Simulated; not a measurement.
# C2H6BClO: one molecule under many settings

How do the results and run time of C2H6BClO respond when the settings are drawn wide?

The runs use an electronic-structure code, Gaussian basis; the settings change from run to run.

**1. The geometry**

The structure was relaxed beforehand with PBE0-D4 in a triple-zeta def2 set.

SMILES `CCOBCl`, 11 atoms, charge 0, spin multiplicity 1.

Atoms are counted from 1 here; the program's logs count them from 0.

Bond lengths: C1–C2 1.508 Å, C1–H6 1.092 Å, C1–H7 1.091 Å, C1–H8 1.092 Å, C2–O3 1.425 Å, C2–H9 1.093 Å, C2–H10 1.095 Å, O3–B4 1.333 Å, B4–Cl5 1.757 Å, B4–H11 1.196 Å. Angles: C2–C1–H6 110.0°, C2–C1–H7 110.6°, C2–C1–H8 110.9°, H6–C1–H7 108.5°, H6–C1–H8 108.3°, H7–C1–H8 108.4°, C1–C2–O3 110.1°, C1–C2–H9 110.8°, C1–C2–H10 111.2°, O3–C2–H9 106.7°, O3–C2–H10 109.7°, H9–C2–H10 108.2°, C2–O3–B4 121.7°, O3–B4–Cl5 118.4°, O3–B4–H11 122.8°, Cl5–B4–H11 118.8°.

**2. B3LYP/def2-TZVPP**

Set apart from the defaults: a grid of angular degree 23, D3(BJ) dispersion, relativity set to none.

Contents of in.yaml:

```yaml
crystal:
  periodic: [false, false, false]
  atoms:
    - {symbol: C, position_ang: [-0.327303, -0.639769, 1.365208]}
    - {symbol: C, position_ang: [-0.346009, 0.509080, 0.388975]}
    - {symbol: O, position_ang: [0.796392, 0.448989, -0.460097]}
    - {symbol: B, position_ang: [0.685875, 0.225562, -1.769729]}
    - {symbol: Cl, position_ang: [2.155035, 0.147432, -2.730094]}
    - {symbol: H, position_ang: [-1.171679, -0.559095, 2.053605]}
    - {symbol: H, position_ang: [0.595393, -0.634604, 1.947998]}
    - {symbol: H, position_ang: [-0.400025, -1.596104, 0.843002]}
    - {symbol: H, position_ang: [-0.297005, 1.466196, 0.914161]}
    - {symbol: H, position_ang: [-1.257366, 0.498226, -0.217616]}
    - {symbol: H, position_ang: [-0.368008, 0.077087, -2.314713]}
basis:
  gaussian: {orbitals: def2-TZVPP, final_grid: {core_spheres: 8, valence_spheres: 7, degree: 23}}
hamiltonian: {xc: {name: B3LYP}, dispersion: d3bj, pseudopotentials: {relativity: none}}
```

Launch:

```
> dft run in.yaml --threads 4 --pin off --events-out ev --progress --plain --max-ram 10444MiB
```

The log of the run:

```text
Functional definition: B3LYP
  name "B3LYP"
  cite "Stephens, Devlin, Chabalowski & Frisch, J. Phys. Chem. 98, 11623 (1994) doi:10.1021/j100096a001"
  cite "Becke, Phys. Rev. A 38, 3098 (1988) doi:10.1103/PhysRevA.38.3098"
  cite "Lee, Yang & Parr, Phys. Rev. B 37, 785 (1988) doi:10.1103/PhysRevB.37.785"
  cite "Vosko, Wilk & Nusair, Can. J. Phys. 58, 1200 (1980) doi:10.1139/p80-159"
  parameter a0 = 0.2
  parameter ax = 0.72
  parameter ac = 0.81
  exchange = (1 - a0 - ax)*slater_x + ax*b88_x + a0*exact_x
  correlation = (1 - ac)*vwn_rpa_c + ac*lyp_c
1347 factors; their error is unknown
mean field evaluation 1: about -17414.6887 eV, gradient 6.4e1 eV
mean field evaluation 2: about -17402.8027 eV, gradient 9.9e1 eV
mean field evaluation 4: about -17423.1772 eV, gradient 5.2e0 eV
mean field evaluation 8: about -17423.2384 eV, gradient 5.6e-1 eV
mean field evaluation 16: about -17423.2388 eV, gradient 4.3e-5 eV
mean field -17423.23876930 eV, -640.2922148765 hartree, gradient 4.3e-5 eV, S^2 0.000000; 0 other end points of the search recorded, 0 dependent functions left out
reference -17423.23902354 eV, -640.2922242195 hartree; 24, 24 occupied and 226, 226 virtual orbitals, 1347 factors
Total energy: -17423.57853216 eV, -640.3047009313 hartree
```

It took 1 s on 4 threads of INTEL XEON PLATINUM 8581C at 2.30GHz, shared host; peak memory 0.46 GiB.

**3. wB97/def2-TZVPD**

Options: atoms shaken by 0.15 Å, a point charge of 0.50 e beside it.

Contents of in.yaml:

```yaml
crystal:
  periodic: [false, false, false]
  atoms:
    - {symbol: C, position_ang: [-0.323017, -0.610704, 1.299984]}
    - {symbol: C, position_ang: [-0.617888, 0.538656, 0.540736]}
    - {symbol: O, position_ang: [0.631929, 0.611820, -0.526979]}
    - {symbol: B, position_ang: [0.778830, 0.088782, -1.747916]}
    - {symbol: Cl, position_ang: [2.319977, -0.000676, -2.633997]}
    - {symbol: H, position_ang: [-1.451760, -0.446065, 2.112802]}
    - {symbol: H, position_ang: [0.265389, -0.682407, 1.811374]}
    - {symbol: H, position_ang: [-0.413271, -1.443065, 0.702610]}
    - {symbol: H, position_ang: [-0.308649, 1.451476, 0.989968]}
    - {symbol: H, position_ang: [-1.125388, 0.559600, -0.199828]}
    - {symbol: H, position_ang: [-0.361817, 0.136442, -2.365884]}
basis:
  gaussian: {orbitals: def2-TZVPD, point_charges: [{charge: 0.50, position_ang: [6.369, 0.356, -0.525]}]}
hamiltonian: {xc: {name: wB97}}
output: {forces: true}
```

Same command.

The log of the run:

```text
Functional definition: wB97
  name "wB97"
  cite "Chai & Head-Gordon, J. Chem. Phys. 128, 084106 (2008) doi:10.1063/1.2834918"
  cite "Becke, J. Chem. Phys. 107, 8554 (1997) doi:10.1063/1.475007"
  parameter omega = 0.4/bohr
  parameter cx1 = 1.13116
  parameter cx2 = -2.74915
  parameter cx3 = 12.0900
  parameter cx4 = -5.71642
  parameter css1 = -2.55352
  parameter css2 = 11.8926
  parameter css3 = -26.9452
  parameter css4 = 17.0927
  parameter cos1 = 3.99051
  parameter cos2 = -17.0066
  parameter cos3 = 1.07292
  parameter cos4 = 8.88211
  # The coefficients of nought are those of the uniform gas.
  exchange = spin_sum(e_x_unif_sr(omega)*poly(b97_u_x, 1, cx1, cx2, cx3, cx4)) + exact_x_lr(omega)
  correlation = spin_sum(e_c_pw_same_spin*poly(b97_u_same, 1, css1, css2, css3, css4))
      + integral(e_c_pw_opposite_spin*poly(b97_u_opposite, 1, cos1, cos2, cos3, cos4))
1283 factors; their error is unknown
607 factors; integrals over basis functions are off by at most 4.0e-5 eV
mean field evaluation 1: about -17408.6036 eV, gradient 5.6e1 eV
mean field evaluation 2: about -17407.4872 eV, gradient 6.6e1 eV
mean field evaluation 4: about -17414.7348 eV, gradient 2.5e0 eV
mean field evaluation 8: about -17414.7536 eV, gradient 1.4e-1 eV
mean field evaluation 16: about -17414.7114 eV, gradient 9.1e-4 eV
mean field -17414.71144685 eV, -639.9788415564 hartree, gradient 5.3e-5 eV, S^2 0.000000; 0 other end points of the search recorded, 0 dependent functions left out
the calculation of the forces begins
reference -17414.71142929 eV, -639.9788409109 hartree; 24, 24 occupied and 227, 227 virtual orbitals, 1283 factors
Total energy: -17414.71142929 eV, -639.9788409109 hartree
Atom 0 at    -0.323017    -0.610704     1.299984 Å, force   -25.272175     2.113666   -12.796491 eV/Å
Atom 1 at    -0.617888     0.538656     0.540736 Å, force    11.006548     1.746482     4.676238 eV/Å
Atom 2 at     0.631929     0.611820    -0.526979 Å, force     1.933861    -0.750466     1.071324 eV/Å
Atom 3 at     0.778830     0.088782    -1.747916 Å, force    -3.031457     2.010270    -0.451539 eV/Å
Atom 4 at     2.319977    -0.000676    -2.633997 Å, force    -0.186176    -0.241854     0.399407 eV/Å
Atom 5 at    -1.451760    -0.446065     2.112802 Å, force     3.270207    -1.233080    -2.288703 eV/Å
Atom 6 at     0.265389    -0.682407     1.811374 Å, force    21.121421    -1.384514    17.723557 eV/Å
Atom 7 at    -0.413271    -1.443065     0.702610 Å, force    -0.609608    -2.294606    -1.069407 eV/Å
Atom 8 at    -0.308649     1.451476     0.989968 Å, force    -0.947462     1.011611     0.702934 eV/Å
Atom 9 at    -1.125388     0.559600    -0.199828 Å, force    -8.863802     0.055263    -8.086695 eV/Å
Atom 10 at    -0.361817     0.136442    -2.365884 Å, force     1.635560    -1.034718     0.149560 eV/Å
Dipole moment:    -0.688370    -0.095775     0.676438 e Å
```

Run time: 3.7 s. Hardware: 4 threads of INTEL XEON PLATINUM 8581C at 2.30GHz, shared host; peak memory 0.61 GiB.

Largest force 28.406 eV/Å, dipole 4.66 D.

**4. B97M-V/def2-TZVP**

Options: charge +1, multiplicity 2, the search for lower states set to full.

Contents of in.yaml:

```yaml
crystal:
  periodic: [false, false, false]
  atoms:
    - {symbol: C, position_ang: [-0.327303, -0.639769, 1.365208]}
    - {symbol: C, position_ang: [-0.346009, 0.509080, 0.388975]}
    - {symbol: O, position_ang: [0.796392, 0.448989, -0.460097]}
    - {symbol: B, position_ang: [0.685875, 0.225562, -1.769729]}
    - {symbol: Cl, position_ang: [2.155035, 0.147432, -2.730094]}
    - {symbol: H, position_ang: [-1.171679, -0.559095, 2.053605]}
    - {symbol: H, position_ang: [0.595393, -0.634604, 1.947998]}
    - {symbol: H, position_ang: [-0.400025, -1.596104, 0.843002]}
    - {symbol: H, position_ang: [-0.297005, 1.466196, 0.914161]}
    - {symbol: H, position_ang: [-1.257366, 0.498226, -0.217616]}
    - {symbol: H, position_ang: [-0.368008, 0.077087, -2.314713]}
basis:
  gaussian: {orbitals: def2-TZVP}
total_charge: 1
magnetization: {spin_polarized: true, initial_magnetization: 1}
hamiltonian: {xc: {name: B97M-V}}
scf: {lower_state_search: full}
```

Same command.

The log of the run:

```text
Functional definition: B97M-V
  name "B97M-V"
  cite "Mardirossian & Head-Gordon, J. Chem. Phys. 142, 074111 (2015) doi:10.1063/1.4907719"
  cite "Becke, J. Chem. Phys. 107, 8554 (1997) doi:10.1063/1.475007"
  cite "Vydrov & Van Voorhis, J. Chem. Phys. 133, 244103 (2010) doi:10.1063/1.3521275"
  # Of w^i u^j: cxij and so on, Table III.
  parameter cx00 = 1.000
  parameter cx01 = 1.308
  parameter cx02 = 1.901
  parameter cx10 = 0.416
  parameter cx11 = 3.070
  parameter css00 = 1.000
  parameter css02 = -1.855
  parameter css10 = -5.668
  parameter css32 = -20.497
  parameter css42 = -20.364
  parameter cos00 = 1.000
  parameter cos01 = 1.573
  parameter cos03 = -6.298
  parameter cos10 = 2.535
  parameter cos32 = -6.427
  parameter b = 6.0
  parameter c = 0.01
  gx(w, u) = cx00 + cx01*u + cx02*u^2 + (cx10 + cx11*u)*w
  gss(w, u) = css00 + css02*u^2 + css10*w + (css32*w^3 + css42*w^4)*u^2
  gos(w, u) = cos00 + cos01*u + cos03*u^3 + cos10*w + cos32*w^3*u^2
  exchange = spin_sum(e_x_unif_s*gx(b97_w, b97_u_x))
  correlation = spin_sum(e_c_pw_mod_same_spin*gss(b97_w, b97_u_same))
      + integral(e_c_pw_mod_opposite_spin*gos(b97_w_opposite, b97_u_opposite)) + vv10(b, c)
1200 factors; their error is unknown
mean field evaluation 1: about -17388.6828 eV, gradient 6.4e1 eV
mean field evaluation 2: about -17233.4315 eV, gradient 1.7e2 eV
mean field evaluation 4: about -17402.8095 eV, gradient 3.4e1 eV
mean field evaluation 8: about -17408.1579 eV, gradient 1.2e0 eV
mean field evaluation 16: about -17408.1865 eV, gradient 2.5e-1 eV
mean field evaluation 32: about -17407.7364 eV, gradient 7.3e0 eV
mean field evaluation 64: about -17407.9661 eV, gradient 2.6e0 eV
mean field evaluation 96: about -17369.0283 eV, gradient 4.7e1 eV
mean field evaluation 128: about -17408.1575 eV, gradient 1.0e-1 eV
mean field -17408.15755795 eV, -639.7379905818 hartree, gradient 1.0e-5 eV, S^2 0.754624; 12 other end points of the search recorded, 0 dependent functions left out
reference -17408.15761913 eV, -639.7379928302 hartree; 24, 23 occupied and 173, 174 virtual orbitals, 1200 factors
Total energy: -17408.15761913 eV, -639.7379928302 hartree
```

It took 24 s on 4 threads of INTEL XEON PLATINUM 8581C at 2.30GHz, shared host; peak memory 0.79 GiB.

⟨S²⟩ 0.755.

**5. PBEsol/aug-pcseg-2**

Set apart from the defaults: multiplicity 3, a grid of angular degree 47, finite nuclei, a point charge of 2.00 e beside it.

Edit in.yaml of step 4 so:

```diff
@@ -15,6 +15,5 @@
 basis:
-  gaussian: {orbitals: def2-TZVP}
-total_charge: 1
-magnetization: {spin_polarized: true, initial_magnetization: 1}
-hamiltonian: {xc: {name: B97M-V}}
-scf: {lower_state_search: full}
+  gaussian: {orbitals: aug-pcseg-2, final_grid: {core_spheres: 20, valence_spheres: 16, degree: 47}, nuclear_model: gaussian, point_charges: [{charge: 2.00, position_ang: [5.857, -0.342, -0.571]}]}
+magnetization: {spin_polarized: true, initial_magnetization: 2}
+hamiltonian: {xc: {name: PBEsol}}
+output: {forces: true}
```

Same command.

The log of the run:

```text
Functional definition: PBEsol
  name "PBEsol"
  cite "Perdew et al., Phys. Rev. Lett. 100, 136406 (2008) doi:10.1103/PhysRevLett.100.136406"
  cite "Perdew, Burke & Ernzerhof, Phys. Rev. Lett. 77, 3865 (1996) doi:10.1103/PhysRevLett.77.3865"
  parent pbesol
  exchange = pbesol_x
  correlation = pbesol_c
1488 factors; their error is unknown
mean field evaluation 1: about -17357.2806 eV, gradient 5.6e1 eV
mean field evaluation 2: about -17185.6561 eV, gradient 1.7e2 eV
mean field evaluation 4: about -17367.6738 eV, gradient 3.1e1 eV
mean field evaluation 8: about -17372.3296 eV, gradient 6.9e0 eV
mean field evaluation 16: about -17372.8067 eV, gradient 1.7e-1 eV
mean field evaluation 32: about -17372.6874 eV, gradient 1.0e-3 eV
mean field evaluation 64: about -17372.5231 eV, gradient 1.6e0 eV
a density is far from that of the atoms, so the factors are made again for it
2496 factors; integrals over basis functions are off by at most 9.5e-4 eV
mean field evaluation 96: about -17372.6842 eV, gradient 9.4e-4 eV
mean field -17372.68422209 eV, -638.4343695335 hartree, gradient 7.2e-6 eV, S^2 2.001674; 0 other end points of the search recorded, 0 dependent functions left out
the calculation of the forces begins
reference -17372.68432566 eV, -638.4343733397 hartree; 25, 23 occupied and 347, 349 virtual orbitals, 2496 factors
Total energy: -17372.68432566 eV, -638.4343733397 hartree
Atom 0 at    -0.327303    -0.639769     1.365208 Å, force     0.070725     1.312808     0.040097 eV/Å
Atom 1 at    -0.346009     0.509080     0.388975 Å, force     0.494043    -2.176012    -0.474294 eV/Å
Atom 2 at     0.796392     0.448989    -0.460097 Å, force     0.517679     0.018539     1.064627 eV/Å
Atom 3 at     0.685875     0.225562    -1.769729 Å, force     1.349858     0.100096    -1.570180 eV/Å
Atom 4 at     2.155035     0.147432    -2.730094 Å, force     0.560276    -0.582847     1.391825 eV/Å
Atom 5 at    -1.171679    -0.559095     2.053605 Å, force    -0.195512     0.146941     0.247467 eV/Å
Atom 6 at     0.595393    -0.634604     1.947998 Å, force     0.562896    -0.502440     0.200896 eV/Å
Atom 7 at    -0.400025    -1.596104     0.843002 Å, force     0.197840    -0.522467    -0.390552 eV/Å
Atom 8 at    -0.297005     1.466196     0.914161 Å, force     0.144704     0.956633     0.462018 eV/Å
Atom 9 at    -1.257366     0.498226    -0.217616 Å, force    -0.397218     0.456398    -0.250559 eV/Å
Atom 10 at    -0.368008     0.077087    -2.314713 Å, force    -0.101699     0.209952    -0.066999 eV/Å
Dipole moment:    -4.831776     0.271741     0.466014 e Å
```

It took 50 s on 4 threads of INTEL XEON PLATINUM 8581C at 2.30GHz, shared host; peak memory 2.7 GiB.

Largest force 2.281 eV/Å, dipole 23.35 D, ⟨S²⟩ 2.002.

**6. PBEsol/6-31++G****

Options: D3(BJ) with three-body dispersion, high accuracy, the search for lower states set to off.

Edit in.yaml of step 5 so:

```diff
@@ -15,5 +15,6 @@
 basis:
-  gaussian: {orbitals: aug-pcseg-2, final_grid: {core_spheres: 20, valence_spheres: 16, degree: 47}, nuclear_model: gaussian, point_charges: [{charge: 2.00, position_ang: [5.857, -0.342, -0.571]}]}
-magnetization: {spin_polarized: true, initial_magnetization: 2}
-hamiltonian: {xc: {name: PBEsol}}
+  gaussian: {orbitals: "6-31++G**"}
+hamiltonian: {xc: {name: PBEsol}, dispersion: d3bjatm}
+accuracy: high
+scf: {lower_state_search: off}
 output: {forces: true}
```

Same command.

The log of the run:

```text
Functional definition: PBEsol
  name "PBEsol"
  cite "Perdew et al., Phys. Rev. Lett. 100, 136406 (2008) doi:10.1103/PhysRevLett.100.136406"
  cite "Perdew, Burke & Ernzerhof, Phys. Rev. Lett. 77, 3865 (1996) doi:10.1103/PhysRevLett.77.3865"
  parent pbesol
  exchange = pbesol_x
  correlation = pbesol_c
these checks for a lower state are left out or cut short: stability, starts, cluster_reference, orbital_swaps, neighbouring_geometries, increment
2925 factors; integrals over basis functions are off by at most 4.1e-9 eV
mean field evaluation 1: about -17356.7376 eV, gradient 7.4e1 eV
mean field evaluation 2: about -17312.8963 eV, gradient 1.5e2 eV
mean field evaluation 4: about -17369.6886 eV, gradient 1.3e1 eV
mean field evaluation 8: about -17369.9778 eV, gradient 2.7e-1 eV
mean field evaluation 16: about -17369.9780 eV, gradient 1.2e-5 eV
mean field -17369.97799945 eV, -638.3349176857 hartree, gradient 6.9e-8 eV, S^2 0.000000; 0 other end points of the search recorded, 0 dependent functions left out
the calculation of the forces begins
reference -17369.97800634 eV, -638.3349179389 hartree; 24, 24 occupied and 111, 111 virtual orbitals, 2925 factors
Total energy: -17370.05570011 eV, -638.3377731326 hartree
Atom 0 at    -0.327303    -0.639769     1.365208 Å, force     0.004175     0.166686    -0.151333 eV/Å
Atom 1 at    -0.346009     0.509080     0.388975 Å, force     0.034821    -0.204972     0.107743 eV/Å
Atom 2 at     0.796392     0.448989    -0.460097 Å, force     0.382316     0.086152     0.342549 eV/Å
Atom 3 at     0.685875     0.225562    -1.769729 Å, force     0.027362    -0.049447    -0.326707 eV/Å
Atom 4 at     2.155035     0.147432    -2.730094 Å, force     0.183264    -0.007364    -0.097608 eV/Å
Atom 5 at    -1.171679    -0.559095     2.053605 Å, force    -0.320033     0.025122     0.268692 eV/Å
Atom 6 at     0.595393    -0.634604     1.947998 Å, force     0.358716    -0.005559     0.235808 eV/Å
Atom 7 at    -0.400025    -1.596104     0.843002 Å, force    -0.029823    -0.373452    -0.193154 eV/Å
Atom 8 at    -0.297005     1.466196     0.914161 Å, force     0.031416     0.399741     0.209023 eV/Å
Atom 9 at    -1.257366     0.498226    -0.217616 Å, force    -0.392373    -0.001230    -0.265478 eV/Å
Atom 10 at    -0.368008     0.077087    -2.314713 Å, force    -0.279840    -0.035677    -0.129535 eV/Å
Dipole moment:    -0.475946    -0.001451     0.419805 e Å
Checks for a lower state left out: stability, starts, cluster_reference, orbital_swaps, neighbouring_geometries, increment
```

It took 2.4 s on 4 threads of INTEL XEON PLATINUM 8581C at 2.30GHz, shared host; peak memory 0.41 GiB.

Largest force 0.521 eV/Å, dipole 3.05 D.

**7. B3LYP/cc-pVTZ**

Edit in.yaml of step 6 so:

```diff
@@ -15,6 +15,4 @@
 basis:
-  gaussian: {orbitals: "6-31++G**"}
-hamiltonian: {xc: {name: PBEsol}, dispersion: d3bjatm}
-accuracy: high
-scf: {lower_state_search: off}
+  gaussian: {orbitals: cc-pVTZ}
+hamiltonian: {xc: {name: B3LYP}}
 output: {forces: true}
```

Launched as before.

The log of the run:

```text
Functional definition: B3LYP
  name "B3LYP"
  cite "Stephens, Devlin, Chabalowski & Frisch, J. Phys. Chem. 98, 11623 (1994) doi:10.1021/j100096a001"
  cite "Becke, Phys. Rev. A 38, 3098 (1988) doi:10.1103/PhysRevA.38.3098"
  cite "Lee, Yang & Parr, Phys. Rev. B 37, 785 (1988) doi:10.1103/PhysRevB.37.785"
  cite "Vosko, Wilk & Nusair, Can. J. Phys. 58, 1200 (1980) doi:10.1139/p80-159"
  parameter a0 = 0.2
  parameter ax = 0.72
  parameter ac = 0.81
  exchange = (1 - a0 - ax)*slater_x + ax*b88_x + a0*exact_x
  correlation = (1 - ac)*vwn_rpa_c + ac*lyp_c
1355 factors; their error is unknown
mean field evaluation 1: about -17415.4230 eV, gradient 6.1e1 eV
mean field evaluation 2: about -17405.3454 eV, gradient 9.3e1 eV
mean field evaluation 4: about -17423.1796 eV, gradient 4.8e0 eV
mean field evaluation 8: about -17423.2220 eV, gradient 8.5e-2 eV
mean field evaluation 16: about -17423.2633 eV, gradient 1.1e-4 eV
mean field -17423.26331484 eV, -640.2931169084 hartree, gradient 2.4e-5 eV, S^2 0.000000; 0 other end points of the search recorded, 0 dependent functions left out
the calculation of the forces begins
reference -17423.26359526 eV, -640.2931272137 hartree; 24, 24 occupied and 214, 214 virtual orbitals, 1355 factors
Total energy: -17423.26359526 eV, -640.2931272137 hartree
Atom 0 at    -0.327303    -0.639769     1.365208 Å, force    -0.013538    -0.176726     0.177076 eV/Å
Atom 1 at    -0.346009     0.509080     0.388975 Å, force    -0.325029     0.220789     0.146093 eV/Å
Atom 2 at     0.796392     0.448989    -0.460097 Å, force     0.196133     0.006094    -0.137688 eV/Å
Atom 3 at     0.685875     0.225562    -1.769729 Å, force    -0.274859    -0.018026    -0.072594 eV/Å
Atom 4 at     2.155035     0.147432    -2.730094 Å, force     0.247674    -0.017815    -0.195645 eV/Å
Atom 5 at    -1.171679    -0.559095     2.053605 Å, force     0.037670    -0.016145    -0.020373 eV/Å
Atom 6 at     0.595393    -0.634604     1.947998 Å, force    -0.047748    -0.011160    -0.021045 eV/Å
Atom 7 at    -0.400025    -1.596104     0.843002 Å, force     0.003127     0.036969     0.037950 eV/Å
Atom 8 at    -0.297005     1.466196     0.914161 Å, force    -0.013586    -0.053090    -0.029442 eV/Å
Atom 9 at    -1.257366     0.498226    -0.217616 Å, force     0.054563     0.011630     0.054910 eV/Å
Atom 10 at    -0.368008     0.077087    -2.314713 Å, force     0.135594     0.017479     0.060758 eV/Å
Dipole moment:    -0.453869     0.002150     0.387402 e Å
```

Wall time 1.9 s (4 threads of INTEL XEON PLATINUM 8581C at 2.30GHz, shared host); peak memory 0.66 GiB.

Largest force 0.419 eV/Å, dipole 2.87 D.

(Part 1 of 2 ends here.)

Hardware for the timed runs behind this: 4 threads of Intel Xeon Platinum 8581C. The machines were shared with other jobs. The program was a development build.
